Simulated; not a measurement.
# CdTe: a line through a two-coordinate scan, part 2 of 2

Aim: follow the energy of CdTe (P6_3mc, No. 186; 4 atoms in the cell) along one coordinate, shift of Cd1 along [0 0 1], with the other held at c/a of the conventional cell at fixed volume = 1.968.

DFT PBE, scalar-relativistic, plane waves, PAW. The steps go on from the part before.

**6. The run at (0.125 Å, 1.968)**

Contents of input.yaml:

```yaml
crystal:
  lattice:
    - [4.4002059984, 0.0, 0.0]
    - [-2.2001029992, 3.8106901765, 0.0]
    - [0.0, 0.0, 8.6596054048]
  atoms:
    - { symbol: Cd, position: [0.3333333333, 0.6666666667, 0.0165454169] }
    - { symbol: Cd, position: [0.6666666667, 0.3333333333, 0.5165454169] }
    - { symbol: Te, position: [0.3333333333, 0.6666666667, 0.3747549535] }
    - { symbol: Te, position: [0.6666666667, 0.3333333333, 0.8747549535] }
basis:
  ecutwfc: 420
kpoints:
  mp_grid: { grid: [9, 9, 4] }
hamiltonian:
  xc: pbe
  pseudopotentials: { kind: paw, paw: { folder: soft_1 } }
scf:
  occupations: { method: gaussian, width: 0.05 }
output:
  forces: true
  stress: true
  eigenvalues: true
  write_density: true
  write_potential: true
  elf: true
  volumetric_format: npy
```

On the command line:

```
$ dft run input.yaml --threads 1 --pin off --max-ram 2048MiB --backend cpu --events-out ev --progress --plain --runs-dir out
```

Output:

```text
Warning: RAYON_NUM_THREADS=1 ignored (pool sized by the plan → 1); use --threads N
Engine: dft, aarch64-unknown-linux-gnu
Pseudopotentials: kind: paw
Pseudopotential: Cd, paw, valence charge 20, recommended cutoff 420 eV (normal), <dir>
Pseudopotential: Te, paw, valence charge 16, recommended cutoff 420 eV (normal), <dir>
Functional definition: PBE
  parameter kappa = 0.804
  parameter beta = 0.06672455060314922
  exchange = pbe_x(kappa = kappa, mu = beta*pi^2/3)
  correlation = pbe_c(beta = beta)
Crystal: 4 atoms, lattice volume = 145.203 Å³
Basis set: ecut = 420 eV, 2879 PW (Γ), exchange–correlation on 60×60×120 points (8 copies of the dense FFT grid, shifted against one another)
Bands: 44, of which v1, the nominal top of the filled ones, is band 36 counted from 1 (35 counted from 0)
Symmetry: 12 space group operations
Space group: P63mc (ITA 186), of the structure as read, at distance tolerance 5.3e-5 Å
k-points: 36 of 324 (time reversal used)
Non-local potential: Cd, projectors of the file, l = 0: 3, l = 1: 2, l = 2: 2, l = 3: 1
Non-local potential: Te, projectors of the file, l = 0: 2, l = 1: 2, l = 2: 2, l = 3: 1
PAW form: soft (Blöchl's): semilocal exchange-correlation on the pseudo side does not see the compensation charge
PAW one-centre angular grid: Cd, 590 points (default); XC on 64 Gauss nodes
PAW one-centre angular grid: Te, 590 points (default); XC on 64 Gauss nodes
Initial density: superposition of atomic densities (chi_scale 0.1, normalization cell, long waves kept (reshape's long-wave potential 0.00 eV rms))
Initial wavefunctions: pseudopotential atomic-orbital guess
Functional: x = pbe(κ = 0.804, μ = 0.2195149727645171), c = pbe(β = 0.06672455060314922)
SCF iter   1: F=—  HF=-30470.663930 eV  |F-HF|=—  |Δ(HF+E_count)|=         —  Δρ=2.13e-2  dr2=5.15e-1  ethr=3.10e-3  ⟨swp⟩=8.6  Hψ=6900  notcnv=0  defer=12
preconditioner: auto → Resta (q_TF=auto, 2.427 Å⁻¹)  ε∞=3.7  [insulator: Δε(μ)=0.095 eV  Ē_g=11.275 eV  σ=0.050 eV  W_gap=0.82  n_scr=36 (ndim 8)  ℏωp=18.5 eV  f_vac=0.172  D(μ)=0.08/eV (n_scr^D=0)  ε∞_Penn≈3.7]
SCF iter   2: F=—  HF=-30470.565473 eV  |F-HF|=—  |Δ(HF+E_count)|=   9.85e-2  Δρ=9.83e-3  dr2=1.23e-1  ethr=7.15e-4  ⟨swp⟩=2.0  Hψ=2625  notcnv=0  defer=112
SCF iter   3: F=—  HF=-30470.569352 eV  |F-HF|=—  |Δ(HF+E_count)|=   3.88e-3  Δρ=3.77e-3  dr2=1.85e-2  ethr=1.71e-4  ⟨swp⟩=3.1  Hψ=2661  notcnv=0  defer=112
SCF iter   4: F=—  HF=-30470.570478 eV  |F-HF|=—  |Δ(HF+E_count)|=   1.13e-3  Δρ=6.58e-4  dr2=8.84e-4  ethr=2.57e-5  ⟨swp⟩=2.0  Hψ=2095  notcnv=0  defer=112
SCF iter   5: F=—  HF=-30470.571159 eV  |F-HF|=—  |Δ(HF+E_count)|=   6.81e-4  Δρ=2.78e-4  dr2=1.92e-4  ethr=1.23e-6  ⟨swp⟩=2.9  Hψ=2606  notcnv=0  defer=112
SCF iter   6: F=—  HF=-30470.571466 eV  |F-HF|=—  |Δ(HF+E_count)|=   3.07e-4  Δρ=7.58e-5  dr2=1.20e-5  ethr=2.67e-7  ⟨swp⟩=2.0  Hψ=2121  notcnv=0  defer=112
SCF iter   7: F=—  HF=-30470.571528 eV  |F-HF|=—  |Δ(HF+E_count)|=   6.21e-5  Δρ=2.31e-5  dr2=9.98e-7  ethr=1.67e-8  ⟨swp⟩=2.0  Hψ=2177  notcnv=0  defer=112
SCF iter   8: F=-30470.571532 eV  HF=-30470.571532 eV  |F-HF|=1.29e-7  |Δ(HF+E_count)|=   4.00e-6  Δρ=4.19e-6  dr2=3.14e-8  ethr=1.39e-10  ⟨swp⟩=16.0  Hψ=12765  notcnv=0
SCF 1 converged in 8 iterations: F = -30470.571532 eV  dr2 = 3.14e-8
SCF converged after 8 iterations
Free energy (F): -30470.571532 eV
Harris-Foulkes:  -30470.571532 eV  (|F-HF|=1.29e-7)
Internal energy: -30470.571365 eV  (E = F + TS)
E sigma→0 (E₀):  -30470.571449 eV
Entropy (-TS):   -0.000168 eV (-0.042 meV/atom)
Fermi energy:    6.960101 eV
--- Per-component energies (eV) ---
  E_band       = -1630.680673
  E_kinetic    = 1224.148243
  E_local      = -11916.868490  (includes V_loc(G=0)·N_el)
  E_nonlocal   = 372.780258
  E_hartree    = 5597.310987
  E_xc         = -556.395409
  E_vxc        = -593.825674  (∫ρ·V_xc dr)
  E_paw        = -17543.731154  (= ΣΔE_a)
  E_vpaw       = -1911.536205  (= ΣTr[D̂ρ^β])
  E_aug_tail   = 0.000843  (compensation charges beyond the density's cutoff)
  E_ewald      = -7647.816645
  E_smearing   = -0.000168  (= −TS)
  E_closure    = 0.000000  (closes the sum)
  Σ components = -30470.571532   (vs F -30470.571532, Δ=0.00e0)
--- Forces (eV/Å), atoms counted from 1 ---
  atom   1  Cd     0.00000000     0.00000000     0.16941620
  atom   2  Cd     0.00000000    -0.00000000     0.16941620
  atom   3  Te     0.00000000     0.00000000    -0.16939098
  atom   4  Te    -0.00000000    -0.00000000    -0.16939098
  max |Σ_I F_I| component: 5.04e-5 eV/Å
--- Stress (GPa, compression-positive) ---
        3.090328       0.000000      -0.000000
       -0.000000       3.090328       0.000000
       -0.000000      -0.000000      -4.877464
  P = ⅓ Tr σ = 0.4344 GPa (4.344 kbar)
--- Band table (eV; the first three rows and the last of 36) ---
  k-point 0: bands = ["-95.4305", "-95.4305", "-56.4921", "-56.4921", "-56.4851", "-56.4851", "-56.4851", "-56.4851", "-29.2676", "-29.2676", "-29.2585", "-29.2585", "-29.2584", "-29.2584", "-29.2276", "-29.2276", "-29.2275", "-29.2275", "-4.2374", "-3.9979", "-1.5222", "-1.5222", "-1.4981", "-1.4981", "-1.4921", "-1.3175", "-1.3175", "-1.3065", "-1.3065", "-1.1976", "2.4132", "5.7256", "6.5032", "6.5032", "6.9203", "6.9203", "6.9823", "9.3397", "10.8252", "11.8883", "11.8883", "12.6634", "12.6634", "12.8395"]
  k-point 1: bands = ["-95.4305", "-95.4305", "-56.4921", "-56.4921", "-56.4851", "-56.4851", "-56.4851", "-56.4851", "-29.2676", "-29.2676", "-29.2585", "-29.2585", "-29.2585", "-29.2585", "-29.2276", "-29.2276", "-29.2275", "-29.2275", "-4.2032", "-4.0337", "-1.5188", "-1.5188", "-1.5018", "-1.5018", "-1.4631", "-1.3158", "-1.3158", "-1.3080", "-1.3080", "-1.2598", "2.7338", "4.7686", "6.5594", "6.5594", "6.8536", "6.8536", "7.9806", "9.3190", "10.8090", "11.9850", "11.9850", "12.1867", "12.5240", "12.5240"]
  k-point 2: bands = ["-95.4305", "-95.4305", "-56.4921", "-56.4921", "-56.4851", "-56.4851", "-56.4851", "-56.4851", "-29.2676", "-29.2676", "-29.2585", "-29.2585", "-29.2585", "-29.2585", "-29.2275", "-29.2275", "-29.2275", "-29.2275", "-4.1193", "-4.1193", "-1.5104", "-1.5104", "-1.5104", "-1.5104", "-1.3772", "-1.3772", "-1.3118", "-1.3118", "-1.3118", "-1.3118", "3.5875", "3.5875", "6.7013", "6.7013", "6.7013", "6.7013", "9.0259", "9.0259", "11.1505", "11.1505", "12.2348", "12.2348", "12.2348", "12.2348"]
  k-point 35: bands = ["-95.4305", "-95.4305", "-56.4921", "-56.4921", "-56.4852", "-56.4852", "-56.4852", "-56.4852", "-29.2670", "-29.2670", "-29.2587", "-29.2587", "-29.2586", "-29.2586", "-29.2269", "-29.2269", "-29.2269", "-29.2269", "-3.7652", "-3.7652", "-1.4666", "-1.4666", "-1.3798", "-1.3798", "-1.3220", "-1.3220", "-1.3140", "-1.3140", "-0.8159", "-0.8159", "2.7726", "2.7726", "4.4178", "4.4178", "5.2583", "5.2583", "8.8521", "8.8521", "10.9530", "10.9530", "13.0437", "13.0437", "14.3732", "14.3732"]
```

It took 53 s on 1 thread of Arm Neoverse N1, shared host; peak memory 0.43 GiB.

Density in a lattice plane of the grid's cell (edges 4.40 and 8.66 Å, at 0.333 of the third edge), which holds Cd and Te.

Values in e/Å³, 12 rows by 6 columns:
```
 0.20  0.10  0.20  1.31  9.99  1.23
 0.15  0.04  0.15  1.30 10.09  1.22
 0.06  0.02  0.06  0.27  0.50  0.27
 0.03  0.01  0.03  0.12  0.23  0.12
 0.07  0.03  0.07  0.94  6.50  0.89
 0.15  0.11  0.15  2.97 22.72  2.81
 0.20  0.25  0.20  0.35  1.40  0.34
 0.15  0.23  0.15  0.07  0.06  0.07
 0.06  0.09  0.06  0.02  0.01  0.02
 0.03  0.04  0.03  0.02  0.01  0.02
 0.07  0.10  0.07  0.06  0.06  0.05
 0.15  0.17  0.15  0.28  0.43  0.28
```
Columns run along the first of these edges and rows up along the second, over one cell in 6 and 12 even steps from the bottom left corner. Atoms in the plane (fractional): Cd at (0.67, 0.52), Te at (0.67, 0.87).

ELF in the same plane.

Ten even steps from '0' (0.01) to '9' (0.94):
```
421246532357
621266300036
620266300036
510156532357
300036766676
100013455543
000001111111
100011233321
122212368632
245422379732
466642234421
666663122213
666664211114
566653100013
355531000001
122210000000
011100000000
111111112111
111112455542
211125655565
```
Columns run along the first of these edges and rows up along the second, over one cell in 12 and 20 even steps from the bottom left corner. Atoms in the plane (fractional): Cd at (0.67, 0.52), Te at (0.67, 0.87).

Both are smooth fields of the valence electrons: close to the nuclei they are not physical.

Maxima of ELF outside the ion cores: 0.72 on the Te–Cd line, 1.3 Å from Te; 0.71 beside Te, off the lines to its neighbours, 1.3 Å from Te.

That is 107 meV/atom from the zero.

**7. Point (0.250 Å, 1.968)**

input.yaml: that of step 6 with these lines changed.

```diff
@@ -6,4 +6,4 @@
   atoms:
-    - { symbol: Cd, position: [0.3333333333, 0.6666666667, 0.0165454169] }
-    - { symbol: Cd, position: [0.6666666667, 0.3333333333, 0.5165454169] }
+    - { symbol: Cd, position: [0.3333333333, 0.6666666667, 0.0328457874] }
+    - { symbol: Cd, position: [0.6666666667, 0.3333333333, 0.5328457874] }
     - { symbol: Te, position: [0.3333333333, 0.6666666667, 0.3747549535] }
@@ -23,5 +23 @@
   eigenvalues: true
-  write_density: true
-  write_potential: true
-  elf: true
-  volumetric_format: npy
```

On the command line:

```
$ dft run input.yaml --threads 1 --pin off --max-ram 2048MiB --backend cpu --events-out ev --progress --plain --runs-dir out
```

Output, shortened:

```text
Warning: RAYON_NUM_THREADS=1 ignored (pool sized by the plan → 1); use --threads N
[...]
Pseudopotentials: kind: paw
Pseudopotential: Cd, paw, valence charge 20, recommended cutoff 420 eV (normal), <dir>
Pseudopotential: Te, paw, valence charge 16, recommended cutoff 420 eV (normal), <dir>
Functional definition: PBE
[...]
Crystal: 4 atoms, lattice volume = 145.203 Å³
Basis set: ecut = 420 eV, 2879 PW (Γ), exchange–correlation on 60×60×120 points (8 copies of the dense FFT grid, shifted against one another)
Bands: 44, of which v1, the nominal top of the filled ones, is band 36 counted from 1 (35 counted from 0)
Symmetry: 12 space group operations
Space group: P63mc (ITA 186), of the structure as read, at distance tolerance 5.3e-5 Å
k-points: 36 of 324 (time reversal used)
[...]
SCF iter   1: F=—  HF=-30470.667326 eV  |F-HF|=—  |Δ(HF+E_count)|=         —  Δρ=2.14e-2  dr2=5.15e-1  ethr=3.10e-3  ⟨swp⟩=8.6  Hψ=6851  notcnv=0  defer=9
[...]
SCF iter   8: F=-30470.571107 eV  HF=-30470.571107 eV  |F-HF|=1.16e-7  |Δ(HF+E_count)|=   3.40e-6  Δρ=3.88e-6  dr2=2.70e-8  ethr=1.39e-10  ⟨swp⟩=13.0  Hψ=7687  notcnv=0
[...]
SCF converged after 8 iterations
Free energy (F): -30470.571107 eV
[...]
E sigma→0 (E₀):  -30470.571002 eV
Entropy (-TS):   -0.000210 eV (-0.053 meV/atom)
Fermi energy:    6.992428 eV
[...]
--- Forces (eV/Å), atoms counted from 1 ---
  atom   1  Cd     0.00000000    -0.00000000    -0.19516306
  atom   2  Cd     0.00000000    -0.00000000    -0.19516306
  atom   3  Te    -0.00000000     0.00000000     0.19519378
  atom   4  Te    -0.00000000     0.00000000     0.19519378
[...]
--- Stress (GPa, compression-positive) ---
        1.841075      -0.000000      -0.000000
       -0.000000       1.841075       0.000000
       -0.000000       0.000000      -5.332330
  P = ⅓ Tr σ = -0.5501 GPa (-5.501 kbar)
--- Band table (eV; the first three rows and the last of 36) ---
[...]
```

Run time: 37 s. Hardware: 1 thread of Arm Neoverse N1, shared host; peak memory 0.43 GiB.

Energy on the map's scale: 107 meV/atom.

**8. What came out**

This closing draws on all 2 parts.

| shift of Cd1 along [0 0 1], its symmetry partners moved as symmetry demands (measured in the relaxed cell) (Å) | step | energy (meV/atom) | slope (meV/atom per Å) | pressure (GPa) | band gap on the k-mesh (eV) | largest force on an atom (eV/Å) |
| --- | --- | --- | --- | --- | --- | --- |
| −0.250 | 3 | 221 | −466 | 5.08 | 1.03 | 0.82 |
| −0.125 | 4 | 169 | −375 | 3.41 | 0.74 | 0.66 |
| 0.000 | 5 | 129 | −252 | 1.81 | 0.40 | 0.45 |
| 0.125 | 6 | 107 | −96 | 0.43 | 0.06 | 0.17 |
| 0.250 | 7 | 107 | 110 | −0.55 | 0.00 | 0.20 |

Energies count from the relaxed crystal. Slopes come from the forces (and the stress, where the cell changes), not from differences of energies.

**Reading.** Along the line the energy is lowest at 0.125 Å, 107 meV/atom from the zero. Energies and slopes round the minimum, fitted together, put the minimum at 0.1888 Å, with a curvature of about 1600 meV/atom per Å². The highest point computed, at −0.250 Å, lies 115 meV/atom above the lowest. The gap on the mesh reads zero on part of the line; semilocal functionals close small gaps early. This is one cut through a surface in two coordinates; the map's lowest point lies off it. The gap on the mesh closes on part of the grid. Spin-orbit coupling is left out, which matters for the bands of Te.
